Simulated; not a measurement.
# TlBi2: elastic constants, part 2 of 2

This session takes TlBi2 and sets out to relax to small forces and stress and get the elastic tensor.

DFT PBE, scalar-relativistic, plane waves, PAW. Earlier steps stand in the parts before.

## Step 3: Strained cells: the elastic tensor

File input.yaml:

```yaml
crystal:
  lattice:
    - [5.7685181113, 0.0, 0.0]
    - [-2.8842590557, 4.9956832266, 0.0]
    - [0.0, 0.0, 3.3991488394]
  atoms:
    - { symbol: Tl, position: [0.0, 0.0, 0.0] }
    - { symbol: Bi, position: [0.6666666667, 0.3333333333, 0.5] }
    - { symbol: Bi, position: [0.3333333333, 0.6666666667, 0.5] }
basis:
  ecutwfc: 420
kpoints:
  mp_grid: { grid: [9, 9, 12] }
hamiltonian:
  xc: pbe
scf:
  occupations: { method: fermi_dirac, width: 0.15 }
output:
  forces: true
  stress: true
  eigenvalues: true
elastic:
  mode: relaxed_ion
  amplitude: 0.005
  stencil: two_point
```

Launch:

```sh
dft run input.yaml --threads 2 --pin off --max-ram 5120MiB --backend cpu --events-out ev --progress --plain --runs-dir out
```

Log:

```text
Warning: RAYON_NUM_THREADS=2 ignored (pool sized by the plan → 2); use --threads N
band count auto-derived: 28 (N_el = 43.0; filled up to band 22; 26 by the electrons, moments and atoms)
Engine: dft, x86_64-unknown-linux-gnu
Pseudopotentials: kind: paw
Pseudopotential: Tl, paw, valence charge 13, recommended cutoff 420 eV (normal), Tl.paw
Pseudopotential: Bi, paw, valence charge 15, recommended cutoff 420 eV (normal), Bi.paw
Functional definition: PBE
  parameter kappa = 0.804
  parameter beta = 0.06672455060314922
  exchange = pbe_x(kappa = kappa, mu = beta*pi^2/3)
  correlation = pbe_c(beta = beta)
Crystal: 3 atoms, lattice volume = 97.956 Å³
Basis set: ecut = 420 eV, 1931 PW (Γ), exchange–correlation on 80×80×48 points (8 copies of the dense FFT grid, shifted against one another)
Bands: 28, of which v1, the nominal top of the filled ones, is band 22 counted from 1 (21 counted from 0)
Symmetry: 24 space group operations
Space group: P6/mmm (ITA 191), of the structure as read, at distance tolerance 4.6e-5 Å
k-points: 84 of 972
Non-local potential: Tl, projectors of the file, l = 0: 2, l = 1: 2, l = 2: 2, l = 3: 1
Non-local potential: Bi, projectors of the file, l = 0: 2, l = 1: 2, l = 2: 2, l = 3: 2
PAW form: soft (Blöchl's): semilocal exchange-correlation on the pseudo side does not see the compensation charge
PAW one-centre angular grid: Tl, 590 points (default); XC on 64 Gauss nodes
PAW one-centre angular grid: Bi, 590 points (default); XC on 64 Gauss nodes
Initial density: superposition of atomic densities (neutral atoms: chi_scale 0, normalization atom), corrected by the library's trained network
Initial wavefunctions: pseudopotential atomic-orbital guess
Functional: x = pbe(κ = 0.804, μ = 0.2195149727645171), c = pbe(β = 0.06672455060314922)
SCF iter   1: F=—  HF=-36237.358835 eV  |F-HF|=—  |Δ(HF+E_count)|=         —  Δρ=1.03e-3  dr2=1.42e-3  ethr=1.77e-3  ⟨swp⟩=7.4  Hψ=11242  notcnv=0
preconditioner: auto → Kerker (q_TF=auto, 2.378 Å⁻¹)  [metal: Δε(μ)=0.028 eV  Ē_g=18.372 eV  σ=0.150 eV  W_gap=0.05  n_scr=26 (ndim 8)  ℏωp=24.6 eV  f_vac=0.000  D(μ)=1.50/eV (n_scr^D=6)]
SCF iter   2: F=—  HF=-36237.357421 eV  |F-HF|=—  |Δ(HF+E_count)|=   1.41e-3  Δρ=5.35e-4  dr2=3.28e-4  ethr=3.31e-6  ⟨swp⟩=2.1  Hψ=4841  notcnv=0
SCF iter   3: F=—  HF=-36237.357544 eV  |F-HF|=—  |Δ(HF+E_count)|=   1.22e-4  Δρ=2.36e-4  dr2=8.15e-5  ethr=7.63e-7  ⟨swp⟩=2.5  Hψ=3138  notcnv=0
SCF iter   4: F=—  HF=-36237.357550 eV  |F-HF|=—  |Δ(HF+E_count)|=   6.18e-6  Δρ=6.64e-5  dr2=5.20e-6  ethr=1.90e-7  ⟨swp⟩=2.0  Hψ=3020  notcnv=0
SCF iter   5: F=—  HF=-36237.357544 eV  |F-HF|=—  |Δ(HF+E_count)|=   5.57e-6  Δρ=1.88e-5  dr2=3.05e-7  ethr=1.21e-8  ⟨swp⟩=2.1  Hψ=4105  notcnv=0
SCF iter   6: F=—  HF=-36237.357556 eV  |F-HF|=—  |Δ(HF+E_count)|=   1.17e-5  Δρ=5.22e-6  dr2=2.05e-8  ethr=7.10e-10  ⟨swp⟩=2.0  Hψ=4166  notcnv=0
SCF iter   7: F=—  HF=-36237.357556 eV  |F-HF|=—  |Δ(HF+E_count)|=   4.34e-9  Δρ=1.66e-6  dr2=2.68e-9  ethr=4.78e-11  ⟨swp⟩=2.0  Hψ=3858  notcnv=0
SCF iter   8: F=—  HF=-36237.357556 eV  |F-HF|=—  |Δ(HF+E_count)|=   1.00e-9  Δρ=1.89e-7  dr2=4.16e-11  ethr=6.23e-12  ⟨swp⟩=2.0  Hψ=4169  notcnv=0
SCF iter   9: F=—  HF=-36237.357556 eV  |F-HF|=—  |Δ(HF+E_count)|=  2.18e-11  Δρ=6.79e-8  dr2=3.66e-12  ethr=9.67e-14 (applied; sched 1.00e-12)  ⟨swp⟩=2.0  Hψ=3239  notcnv=0  defer=1
SCF iter  10: F=-36237.357556 eV  HF=-36237.357556 eV  |F-HF|=7.28e-12  |Δ(HF+E_count)|=  7.28e-12  Δρ=7.85e-9  dr2=7.75e-14  ethr=1.00e-12  ⟨swp⟩=3.4  Hψ=10652  notcnv=0
SCF 1 converged in 10 iterations: F = -36237.357556 eV  dr2 = 7.75e-14
Crystal: 3 atoms, lattice volume = 97.466 Å³
Basis set: ecut = 420 eV, 1899 PW (Γ), exchange–correlation on 80×80×48 points (8 copies of the dense FFT grid, shifted against one another)
Symmetry: 8 space group operations
k-points: 175 of 972
Initial density: handed on by an earlier stage of this run
Initial wavefunctions: pseudopotential atomic-orbital guess (no wavefunctions were taken with the density)
iter 1 solved again at ethr=8.87e-5 eV; its pass at ethr=3.10e-3 eV (dr2=3.82e-2 eV) is discarded
SCF iter   1: F=—  HF=-36237.376656 eV  |F-HF|=—  |Δ(HF+E_count)|=         —  Δρ=7.04e-3  dr2=4.04e-2  ethr=8.87e-5  ⟨swp⟩=1.0  Hψ=29726  notcnv=0
preconditioner: auto → Kerker (q_TF=auto, 2.380 Å⁻¹)  [metal: Δε(μ)=0.005 eV  Ē_g=18.264 eV  σ=0.150 eV  W_gap=0.01  n_scr=26 (ndim 8)  ℏωp=24.7 eV  f_vac=0.000  D(μ)=1.49/eV (n_scr^D=6)]
SCF iter   2: F=—  HF=-36237.361883 eV  |F-HF|=—  |Δ(HF+E_count)|=   1.48e-2  Δρ=3.32e-3  dr2=1.05e-2  ethr=8.87e-5  ⟨swp⟩=2.0  Hψ=8314  notcnv=0
SCF iter   3: F=—  HF=-36237.357240 eV  |F-HF|=—  |Δ(HF+E_count)|=   4.64e-3  Δρ=5.81e-4  dr2=4.86e-4  ethr=2.43e-5  ⟨swp⟩=2.2  Hψ=8059  notcnv=0
SCF iter   4: F=—  HF=-36237.357116 eV  |F-HF|=—  |Δ(HF+E_count)|=   1.23e-4  Δρ=1.37e-4  dr2=2.05e-5  ethr=1.13e-6  ⟨swp⟩=3.0  Hψ=8910  notcnv=0
SCF iter   5: F=—  HF=-36237.357117 eV  |F-HF|=—  |Δ(HF+E_count)|=   3.49e-7  Δρ=3.30e-5  dr2=1.09e-6  ethr=4.77e-8  ⟨swp⟩=2.5  Hψ=6517  notcnv=0
SCF iter   6: F=—  HF=-36237.357112 eV  |F-HF|=—  |Δ(HF+E_count)|=   4.81e-6  Δρ=6.50e-6  dr2=4.71e-8  ethr=2.53e-9  ⟨swp⟩=2.1  Hψ=8665  notcnv=0
SCF iter   7: F=—  HF=-36237.357112 eV  |F-HF|=—  |Δ(HF+E_count)|=   5.30e-9  Δρ=1.83e-6  dr2=4.39e-9  ethr=1.10e-10  ⟨swp⟩=2.0  Hψ=8712  notcnv=0
SCF iter   8: F=—  HF=-36237.357112 eV  |F-HF|=—  |Δ(HF+E_count)|=  3.71e-10  Δρ=5.99e-7  dr2=4.06e-10  ethr=1.02e-11  ⟨swp⟩=2.0  Hψ=6854  notcnv=0
SCF iter   9: F=—  HF=-36237.357112 eV  |F-HF|=—  |Δ(HF+E_count)|=  2.91e-11  Δρ=1.36e-7  dr2=2.51e-11  ethr=9.45e-13 (applied; sched 1.00e-12)  ⟨swp⟩=2.0  Hψ=6813  notcnv=0
SCF iter  10: F=—  HF=-36237.357112 eV  |F-HF|=—  |Δ(HF+E_count)|=  7.28e-12  Δρ=3.41e-8  dr2=1.42e-12  ethr=5.83e-14 (applied; sched 1.00e-12)  ⟨swp⟩=2.0  Hψ=6250  notcnv=0
SCF iter  11: F=-36237.357112 eV  HF=-36237.357112 eV  |F-HF|=0.00e0  |Δ(HF+E_count)|=    0.00e0  Δρ=7.54e-9  dr2=9.31e-14  ethr=1.00e-12  ⟨swp⟩=5.0  Hψ=19121  notcnv=0
SCF 2 converged in 11 iterations: F = -36237.357112 eV  dr2 = 9.31e-14
relax step   1: F+E_penalty+E_count = -36237.35711180 eV  Δ(F+E_penalty+E_count) = +0.000e0 eV  max|allowed force component| = 7.495e-3 eV/Å  Δτ_max = 0.0000 Å  (11 SCF iters, accepted)
Initial wavefunctions: those handed on with the density
iter 1 solved again at ethr=3.13e-9 eV; its pass at ethr=3.10e-3 eV (dr2=1.35e-6 eV) is discarded
SCF iter   1: F=—  HF=-36237.357143 eV  |F-HF|=—  |Δ(HF+E_count)|=         —  Δρ=3.91e-5  dr2=1.49e-6  ethr=3.13e-9  ⟨swp⟩=3.0  Hψ=22870  notcnv=0
preconditioner: auto → Kerker (q_TF=auto, 2.380 Å⁻¹)  [metal: Δε(μ)=0.020 eV  Ē_g=18.381 eV  σ=0.150 eV  W_gap=0.03  n_scr=26 (ndim 8)  ℏωp=24.7 eV  f_vac=0.000  D(μ)=1.50/eV (n_scr^D=6)]
SCF iter   2: F=—  HF=-36237.357126 eV  |F-HF|=—  |Δ(HF+E_count)|=   1.70e-5  Δρ=2.27e-5  dr2=4.60e-7  ethr=3.13e-9  ⟨swp⟩=1.9  Hψ=8067  notcnv=0
SCF iter   3: F=—  HF=-36237.357126 eV  |F-HF|=—  |Δ(HF+E_count)|=   2.87e-8  Δρ=4.38e-6  dr2=2.63e-8  ethr=1.07e-9  ⟨swp⟩=2.0  Hψ=8356  notcnv=0
SCF iter   4: F=—  HF=-36237.357126 eV  |F-HF|=—  |Δ(HF+E_count)|=   3.42e-9  Δρ=1.02e-6  dr2=3.09e-9  ethr=6.12e-11  ⟨swp⟩=2.2  Hψ=6046  notcnv=0
SCF iter   5: F=—  HF=-36237.357126 eV  |F-HF|=—  |Δ(HF+E_count)|=  5.17e-10  Δρ=3.20e-7  dr2=1.72e-10  ethr=7.20e-12  ⟨swp⟩=2.3  Hψ=6549  notcnv=0
SCF iter   6: F=—  HF=-36237.357126 eV  |F-HF|=—  |Δ(HF+E_count)|=  7.28e-12  Δρ=1.04e-7  dr2=1.60e-11  ethr=4.00e-13 (applied; sched 1.00e-12)  ⟨swp⟩=3.0  Hψ=9313  notcnv=0  defer=2
SCF iter   7: F=—  HF=-36237.357126 eV  |F-HF|=—  |Δ(HF+E_count)|=    0.00e0  Δρ=2.76e-8  dr2=1.02e-12  ethr=3.72e-14 (applied; sched 1.00e-12)  ⟨swp⟩=2.1  Hψ=8542  notcnv=0  defer=3
SCF iter   8: F=—  HF=-36237.357126 eV  |F-HF|=—  |Δ(HF+E_count)|=  7.28e-12  Δρ=9.07e-9  dr2=1.05e-13  ethr=1.00e-12  ⟨swp⟩=5.0  Hψ=17115  notcnv=0
SCF iter   9: F=-36237.357126 eV  HF=-36237.357126 eV  |F-HF|=0.00e0  |Δ(HF+E_count)|=  7.28e-12  Δρ=2.94e-9  dr2=1.02e-14  ethr=1.00e-12  ⟨swp⟩=4.0  Hψ=16091  notcnv=0
SCF 3 converged in 9 iterations: F = -36237.357126 eV  dr2 = 1.02e-14
relax step   2: F+E_penalty+E_count = -36237.35712632 eV  Δ(F+E_penalty+E_count) = -1.452e-5 eV  max|allowed force component| = 1.174e-3 eV/Å  Δτ_max = 0.0017 Å  (9 SCF iters, accepted)
SCF iter   1: F=—  HF=-36237.357143 eV  |F-HF|=—  |Δ(HF+E_count)|=         —  Δρ=7.24e-6  dr2=5.10e-8  ethr=1.20e-9  ⟨swp⟩=8.1  Hψ=23593  notcnv=0
SCF iter   2: F=—  HF=-36237.357127 eV  |F-HF|=—  |Δ(HF+E_count)|=   1.67e-5  Δρ=4.22e-6  dr2=1.59e-8  ethr=1.19e-10  ⟨swp⟩=2.7  Hψ=10513  notcnv=0
SCF iter   3: F=—  HF=-36237.357127 eV  |F-HF|=—  |Δ(HF+E_count)|=   1.04e-9  Δρ=8.18e-7  dr2=9.00e-10  ethr=3.70e-11  ⟨swp⟩=2.0  Hψ=8149  notcnv=0
SCF iter   4: F=—  HF=-36237.357127 eV  |F-HF|=—  |Δ(HF+E_count)|=  1.24e-10  Δρ=2.05e-7  dr2=1.11e-10  ethr=2.09e-12  ⟨swp⟩=2.0  Hψ=5760  notcnv=0
SCF iter   5: F=—  HF=-36237.357127 eV  |F-HF|=—  |Δ(HF+E_count)|=    0.00e0  Δρ=6.24e-8  dr2=8.19e-12  ethr=2.59e-13 (applied; sched 1.00e-12)  ⟨swp⟩=2.2  Hψ=6024  notcnv=0  defer=3
SCF iter   6: F=—  HF=-36237.357127 eV  |F-HF|=—  |Δ(HF+E_count)|=  7.28e-12  Δρ=1.86e-8  dr2=6.37e-13  ethr=1.91e-14 (applied; sched 1.00e-12)  ⟨swp⟩=2.1  Hψ=6786  notcnv=0  defer=5
SCF iter   7: F=-36237.357127 eV  HF=-36237.357127 eV  |F-HF|=1.46e-11  |Δ(HF+E_count)|=  1.46e-11  Δρ=7.13e-9  dr2=8.41e-14  ethr=1.00e-12  ⟨swp⟩=5.0  Hψ=16530  notcnv=0
SCF 4 converged in 7 iterations: F = -36237.357127 eV  dr2 = 8.41e-14
relax step   3: F+E_penalty+E_count = -36237.35712668 eV  Δ(F+E_penalty+E_count) = -3.640e-7 eV  max|allowed force component| = 3.731e-6 eV/Å  Δτ_max = 0.0003 Å  (7 SCF iters, accepted)
[... 23 lines left out ...]
relax step   1: F+E_penalty+E_count = -36237.35706570 eV  Δ(F+E_penalty+E_count) = +0.000e0 eV  max|allowed force component| = 6.698e-3 eV/Å  Δτ_max = 0.0000 Å  (12 SCF iters, accepted)
[... 12 lines left out ...]
relax step   2: F+E_penalty+E_count = -36237.35707825 eV  Δ(F+E_penalty+E_count) = -1.255e-5 eV  max|allowed force component| = 4.080e-4 eV/Å  Δτ_max = 0.0018 Å  (9 SCF iters, accepted)
[... 9 lines left out ...]
relax step   3: F+E_penalty+E_count = -36237.35707830 eV  Δ(F+E_penalty+E_count) = -4.694e-8 eV  max|allowed force component| = 1.334e-6 eV/Å  Δτ_max = 0.0001 Å  (7 SCF iters, accepted)
[... 49 lines left out ...]
relax step   1: F+E_penalty+E_count = -36237.35748063 eV  Δ(F+E_penalty+E_count) = +0.000e0 eV  max|allowed force component| = 6.693e-5 eV/Å  Δτ_max = 0.0000 Å  (10 SCF iters, accepted)
[... 9 lines left out ...]
relax step   2: F+E_penalty+E_count = -36237.35748063 eV  Δ(F+E_penalty+E_count) = -1.171e-9 eV  max|allowed force component| = 1.208e-5 eV/Å  Δτ_max = 0.0000 Å  (6 SCF iters, accepted)
[... 20 lines left out ...]
relax step   1: F+E_penalty+E_count = -36237.35748063 eV  Δ(F+E_penalty+E_count) = +0.000e0 eV  max|allowed force component| = 6.693e-5 eV/Å  Δτ_max = 0.0000 Å  (10 SCF iters, accepted)
iter 1 solved again at ethr=1.00e-12 eV; its pass at ethr=3.10e-3 eV (dr2=9.21e-11 eV) is discarded
SCF iter   1: F=—  HF=-36237.357498 eV  |F-HF|=—  |Δ(HF+E_count)|=         —  Δρ=4.30e-7  dr2=1.29e-10  ethr=1.00e-12  ⟨swp⟩=4.0  Hψ=45098  notcnv=0
SCF iter   2: F=—  HF=-36237.357481 eV  |F-HF|=—  |Δ(HF+E_count)|=   1.77e-5  Δρ=2.31e-7  dr2=3.90e-11  ethr=3.00e-13 (applied; sched 1.00e-12)  ⟨swp⟩=3.1  Hψ=16900  notcnv=0
SCF iter   3: F=—  HF=-36237.357481 eV  |F-HF|=—  |Δ(HF+E_count)|=    0.00e0  Δρ=7.05e-8  dr2=4.36e-12  ethr=9.07e-14 (applied; sched 1.00e-12)  ⟨swp⟩=2.0  Hψ=13043  notcnv=0
SCF iter   4: F=—  HF=-36237.357481 eV  |F-HF|=—  |Δ(HF+E_count)|=  7.28e-12  Δρ=3.52e-8  dr2=1.08e-12  ethr=1.01e-14 (applied; sched 1.00e-12)  ⟨swp⟩=2.2  Hψ=13572  notcnv=0
SCF iter   5: F=-36237.357481 eV  HF=-36237.357481 eV  |F-HF|=0.00e0  |Δ(HF+E_count)|=  1.46e-11  Δρ=6.50e-9  dr2=9.91e-14  ethr=1.00e-12  ⟨swp⟩=3.1  Hψ=29641  notcnv=0
SCF 16 converged in 5 iterations: F = -36237.357481 eV  dr2 = 9.91e-14
relax step   2: F+E_penalty+E_count = -36237.35748063 eV  Δ(F+E_penalty+E_count) = -1.208e-9 eV  max|allowed force component| = 1.207e-5 eV/Å  Δτ_max = 0.0000 Å  (5 SCF iters, accepted)
iter 1 solved again at ethr=1.00e-12 eV; its pass at ethr=3.10e-3 eV (dr2=9.47e-12 eV) is discarded
SCF iter   1: F=—  HF=-36237.357498 eV  |F-HF|=—  |Δ(HF+E_count)|=         —  Δρ=2.54e-7  dr2=1.07e-11  ethr=1.00e-12  ⟨swp⟩=3.0  Hψ=40384  notcnv=0
SCF iter   2: F=—  HF=-36237.357481 eV  |F-HF|=—  |Δ(HF+E_count)|=   1.77e-5  Δρ=1.10e-7  dr2=1.88e-12  ethr=2.50e-14 (applied; sched 1.00e-12)  ⟨swp⟩=4.1  Hψ=22187  notcnv=0
SCF iter   3: F=—  HF=-36237.357481 eV  |F-HF|=—  |Δ(HF+E_count)|=  1.46e-11  Δρ=7.55e-8  dr2=9.03e-13  ethr=4.37e-15 (applied; sched 1.00e-12)  ⟨swp⟩=1.6  Hψ=8133  notcnv=0
SCF iter   4: F=—  HF=-36237.357481 eV  |F-HF|=—  |Δ(HF+E_count)|=  7.28e-12  Δρ=3.45e-8  dr2=2.11e-13  ethr=2.10e-15 (applied; sched 1.00e-12)  ⟨swp⟩=2.0  Hψ=9880  notcnv=0
SCF iter   5: F=-36237.357481 eV  HF=-36237.357481 eV  |F-HF|=1.46e-11  |Δ(HF+E_count)|=  7.28e-12  Δρ=7.55e-9  dr2=1.39e-14  ethr=1.00e-12  ⟨swp⟩=4.0  Hψ=26156  notcnv=0
SCF 17 converged in 5 iterations: F = -36237.357481 eV  dr2 = 1.39e-14
SCF converged after 10 iterations
Free energy (F): -36237.357556 eV
Harris-Foulkes:  -36237.357556 eV  (|F-HF|=7.28e-12)
Internal energy: -36237.245392 eV  (E = F + TS)
E sigma→0 (E₀):  -36237.301474 eV
Entropy (-TS):   -0.112164 eV (-37.388 meV/atom)
Fermi energy:    10.229394 eV
--- Per-component energies (eV) ---
  E_band       = -200.778879
  E_kinetic    = 936.298950
  E_local      = -3855.760354  (includes V_loc(G=0)·N_el)
  E_nonlocal   = 1436.418962
  E_hartree    = 1277.844507
  E_xc         = -533.150696
  E_vxc        = -430.257985  (∫ρ·V_xc dr)
  E_paw        = -31489.289837  (= ΣΔE_a)
  E_vpaw       = -843.166627  (= ΣTr[D̂ρ^β])
  E_aug_tail   = -0.000833  (compensation charges beyond the density's cutoff)
  E_ewald      = -4009.606090
  E_smearing   = -0.112164  (= −TS)
  E_closure    = 0.000000  (closes the sum)
  Σ components = -36237.357556   (vs F -36237.357556, Δ=0.00e0)
--- Forces (eV/Å), atoms counted from 1 ---
  atom   1  Tl     0.00000000    -0.00000000     0.00000000
  atom   2  Bi    -0.00000000    -0.00000000     0.00000000
  atom   3  Bi     0.00000000     0.00000000    -0.00000000
  max |Σ_I F_I| component: 7.40e-17 eV/Å
--- Stress (GPa, compression-positive) ---
       -0.009728      -0.000000       0.000000
       -0.000000      -0.009728       0.000000
        0.000000       0.000000       0.006335
  P = ⅓ Tr σ = -0.0044 GPa (-0.044 kbar)
--- Band table (eV; the first three rows and the last of 84) ---
  k-point 0: bands = ["-12.7586", "-12.6728", "-12.6728", "-12.6696", "-12.6080", "-12.6080", "-12.5974", "-12.5974", "-12.5633", "-12.5633", "-2.4307", "-1.4990", "-1.2172", "-1.2172", "-1.0815", "-1.0815", "0.3326", "4.2110", "7.1760", "7.1760", "8.4500", "8.4500", "12.5665", "15.5157", "16.5209", "16.5209", "16.8311", "18.9083"]
  k-point 1: bands = ["-12.7465", "-12.6724", "-12.6724", "-12.6566", "-12.6124", "-12.6124", "-12.5970", "-12.5970", "-12.5670", "-12.5670", "-2.3548", "-1.4609", "-1.2139", "-1.2139", "-1.0981", "-1.0981", "0.4029", "4.2663", "7.2495", "7.2495", "8.5590", "8.5590", "11.6872", "14.6520", "16.4758", "16.4758", "17.6965", "17.9953"]
  k-point 2: bands = ["-12.7133", "-12.6713", "-12.6713", "-12.6243", "-12.6243", "-12.6209", "-12.5961", "-12.5961", "-12.5770", "-12.5770", "-2.1329", "-1.3563", "-1.2048", "-1.2048", "-1.1426", "-1.1426", "0.6085", "4.4202", "7.4619", "7.4619", "8.8809", "8.8809", "10.1381", "12.9809", "15.8502", "16.1953", "16.1953", "18.1887"]
  k-point 83: bands = ["-12.7204", "-12.6798", "-12.6522", "-12.6522", "-12.6458", "-12.6458", "-12.6117", "-12.5349", "-12.5012", "-12.5012", "-1.3827", "-1.3827", "-1.1706", "-1.1706", "-0.9571", "0.3910", "0.3910", "5.5160", "6.6970", "6.6970", "6.7468", "10.7596", "10.7596", "11.5076", "13.4194", "13.4194", "14.7225", "15.2301"]
--- Elastic constants: 3 strain directions × 2 members + reference (group order 24) ---
  dense FFT box of the reference and of every strained cell: 40×40×24
  strains applied: 11, 33, 23; error gains: componentwise 1.00 (the most a stress slope's error grows in a printed constant), spectral 1.41 (1 for all six strains in a standard setting)
  C = ∂σ_k/∂η_j (tension-positive GPa; Voigt order 11 22 33 23 13 12):
        59.536     38.607     22.669      0.000     -0.000      0.000
        38.607     59.536     22.669      0.000     -0.000     -0.000
        22.713     22.713     69.178      0.000     -0.000     -0.000
        -0.000      0.000     -0.000     10.022      0.000     -0.000
        -0.000      0.000      0.000      0.000     10.022     -0.000
         0.000     -0.000      0.000      0.000     -0.000     10.464
  reference stress σ⁰ (GPa):      0.010      0.010     -0.006     -0.000     -0.000      0.000
  C* (energy form; C + prestress term) asymmetry max|C*_kj − C*_jk| = 2.761e-2 GPa — a small one proves nothing (zero by symmetry where the batch's group is 432, −43m or m−3m); a large one is finite-difference/SCF noise where every solve meets its electron count
  moduli (Voigt/Reuss/Hill, GPa): K = 39.58/39.52/39.55   G = 13.05/11.58/12.31   E = 33.47   ν = 0.359
  mechanically stable: yes (min eigenvalue of sym C = 10.02 GPa)
  the stresses are not corrected for the forces that the relaxations left standing (`elastic.f_tol`)
  strain η (Voigt 11):  stress-route row diagonal C_11 = 59.54 GPa, energy-path curvature d²(F+E_count+ΔE)/dδ²/Ω₀ = 59.55 GPa
         δ    σ_11 (GPa)             F (eV)   n_scf  n_hpsi   n_pw
    -5.000e-3      -0.2924      -36237.3571267       5   71378   1932   relax 3 steps, max|allowed force component| 3.73e-6 eV/Å
     5.000e-3       0.3029      -36237.3570783       6   74728   1940   relax 3 steps, max|allowed force component| 1.33e-6 eV/Å
  strain η (Voigt 33):  stress-route row diagonal C_33 = 69.18 GPa, energy-path curvature d²(F+E_count+ΔE)/dδ²/Ω₀ = 69.15 GPa
         δ    σ_33 (GPa)             F (eV)   n_scf  n_hpsi   n_pw
    -5.000e-3      -0.3635      -36237.3569932       9   44828   1931   relax 0 steps, max|allowed force component| 8.64e-17 eV/Å
     5.000e-3       0.3283      -36237.3570593       7   38506   1949   relax 0 steps, max|allowed force component| 1.42e-16 eV/Å
  strain η (Voigt 23):  stress-route row diagonal C_44 = 10.02 GPa, energy-path curvature d²(F+E_count+ΔE)/dδ²/Ω₀ = 10.02 GPa
         δ    σ_23 (GPa)             F (eV)   n_scf  n_hpsi   n_pw
    -5.000e-3      -0.0501      -36237.3574806       6  116653   1932   relax 2 steps, max|allowed force component| 1.21e-5 eV/Å
     5.000e-3       0.0501      -36237.3574806       5  112218   1932   relax 2 steps, max|allowed force component| 1.21e-5 eV/Å
```

It took 8.6 min on 2 threads of AMD EPYC (Zen 3), shared host; peak memory 0.89 GiB.

What follows for a polycrystal (Hill averages; density 10.550 g/cm³):

| quantity | value |
| --- | --- |
| bulk modulus B | 39.6 GPa |
| shear modulus G | 12.3 GPa |
| B/G | 3.21 |
| universal anisotropy index | 0.64 |
| sound speeds v_l, v_t | 2303, 1080 m/s |
| Debye temperature Θ | 113 K |

Young's modulus by Cartesian direction:

```tsv
direction	E (GPa)
(1, 0, 0)	33
(0, 1, 0)	33
(0, 0, 1)	59
(1, 1, 0)	33
(1, 0, 1)	29
(0, 1, 1)	29
(1, 1, 1)	28
```

## Step 4: Outcome

The summary covers parts 1 to 2.

```
                    quantity           value
 C11, C12, C44 (relaxed-ion)  60, 39, 10 GPa
 C33, C13, C66 (relaxed-ion)  69, 23, 10 GPa
B, G, E (Hill) (relaxed-ion)  40, 12, 33 GPa
 Poisson ratio (relaxed-ion)            0.36
           Debye temperature           113 K
```

**Reading.** It is stable against strain: the least eigenvalue of C is 10 GPa. By Pugh's rule of thumb B/G = 3.21 (over 1.75) points to a ductile solid; Young's modulus ranges from about 28 to 59 GPa with direction. Against the measured Debye temperature of TlBi2, 104 K (ceramic; “Superconductivity in TlBi2 with a large Kadowaki-Woods ratio”, 2022, arxiv:2204.04863), the calculated 113 K is off by +8.9 %. Spin-orbit coupling is left out for Bi, Tl. Measured lattice constant a of TlBi2: 5.68 Å (powder; “Superconductivity in TlBi2 with a large Kadowaki-Woods ratio”, 2022, arxiv:2204.04863). This calculation gives 5.769 Å (+1.6 %). That is the cell relaxed with PBE. A measured lattice constant c of TlBi2 is 3.37 Å (powder; “Superconductivity in TlBi2 with a large Kadowaki-Woods ratio”, 2022, arxiv:2204.04863); the calculated 3.399 Å misses it by +0.9 %. The calculation is for a static lattice.
